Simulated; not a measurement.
# the Mo-C system: a small convex hull

Program: an electronic-structure code, Python API.

Script `hull_mo2c.py`:
```python
"""Convex hull of a few Mo-C phases, after relaxing cells and atoms."""

from collections import Counter
import warnings

import dft as az
import numpy as np
from scipy.spatial import ConvexHull

PHASES = {
    "Mo2C P-3m1": (
        [(3.05605, 0.0, 0.0), (-1.528025, 2.646617, 0.0), (0.0, 0.0, 4.638957)],
        [
            ("Mo", (1 / 3, 2 / 3, 0.249768)),
            ("Mo", (2 / 3, 1 / 3, 0.750232)),
            ("C", (0.0, 0.0, 0.5)),
        ],
    ),
    "Mo3C2 P-3m1": (
        [(3.044109, 0.0, 0.0), (-1.522055, 2.636276, 0.0), (0.0, 0.0, 7.35794)],
        [
            ("Mo", (1 / 3, 2 / 3, 0.161457)),
            ("Mo", (2 / 3, 1 / 3, 0.838543)),
            ("Mo", (0.0, 0.0, 0.5)),
            ("C", (1 / 3, 2 / 3, 0.680835)),
            ("C", (2 / 3, 1 / 3, 0.319165)),
        ],
    ),
    "Mo": (
        [(-1.573415, 1.573415, 1.573415), (1.573415, -1.573415, 1.573415), (1.573415, 1.573415, -1.573415)],
        [
            ("Mo", (0.0, 0.0, 0.0)),
        ],
    ),
    "C": (
        [(1.228029, 0.709003, 3.347011), (-1.228029, 0.709003, 3.347011), (0.0, -1.418005, 3.347011)],
        [
            ("C", (0.836, 0.836, 0.836)),
            ("C", (0.164, 0.164, 0.164)),
        ],
    ),
}


def build(vectors, sites):
    crystal = az.Crystal(lattice=az.Lattice.of(vectors))
    for symbol, position in sites:
        crystal = crystal.atom(symbol, position)
    return crystal


def compute(name, crystal):
    calc = (
        crystal.calculation()
        .functional("PBEsol")
        .basis(460)
        .kpoints(spacing=0.27)  # the mesh must be finer for metals
        .occupations("cold", width=0.05)
    )
    calc = calc.relax(force_tolerance=0.02, max_steps=60, cell=True)
    return calc.run(threads=1)


def counts(outcome):
    return Counter(site.symbol for site in outcome.lattice.sites)

def formation_energy(outcome, mu):
    n = counts(outcome)
    return (outcome.report["energy_sigma0_ev"] - sum(k * mu[element] for element, k in n.items())) / sum(n.values())

warnings.simplefilter("ignore")

phases = {name: build(*cell) for name, cell in PHASES.items()}

done = {name: compute(name, crystal) for name, crystal in phases.items()}

# chemical potentials of the elements at zero temperature
references = {"Mo": "Mo", "C": "C"}
mu = {element: done[name].report["energy_sigma0_ev"] / len(done[name].lattice.sites) for element, name in references.items()}
points = sorted((counts(o)["C"] / len(o.lattice.sites), formation_energy(o, mu), name) for name, o in done.items())

xy = np.array([(x, e) for x, e, _ in points] + [(0.5, 10.0)])
hull = sorted(tuple(xy[i]) for i in ConvexHull(xy).vertices if xy[i, 1] < 5)
rows = [(name, x, e, e - np.interp(x, *zip(*hull))) for x, e, name in points]
print("     phase        x(C)  E_form (eV/atom)  above hull (eV/atom)")
for row in rows:
    print(f"{str(row[0]):>10}  {row[1]:10.3f}  {row[2]:16.4f}  {row[3]:20.4f}")
print("on the hull of these phases:", ", ".join(row[0] for row in rows if row[3] < 1e-6))
```

```console
$ python hull_mo2c.py
     phase        x(C)  E_form (eV/atom)  above hull (eV/atom)
        Mo       0.000            0.0000                0.0000
Mo2C P-3m1       0.333           -0.1441                0.0000
Mo3C2 P-3m1       0.400           -0.0870                0.0426
         C       1.000            0.0000                0.0000
on the hull of these phases: Mo, Mo2C P-3m1, C
```

What to keep in mind:
- For the metals among these phases the mesh is modest: differences between phases can be off by up to 40 meV an atom.
- The cells come from databases of deposited and of computed structures, and not all need be stable phases.
- Differences under about 40 meV an atom lie within the error of mesh and functional, so such verdicts may flip; only the cells listed enter the hull.
- Hardware and time: 38 s on 1 thread of AMD EPYC 7R43 64-Core Processor (Zen 3), on a shared host, peak memory 0.52 GiB.
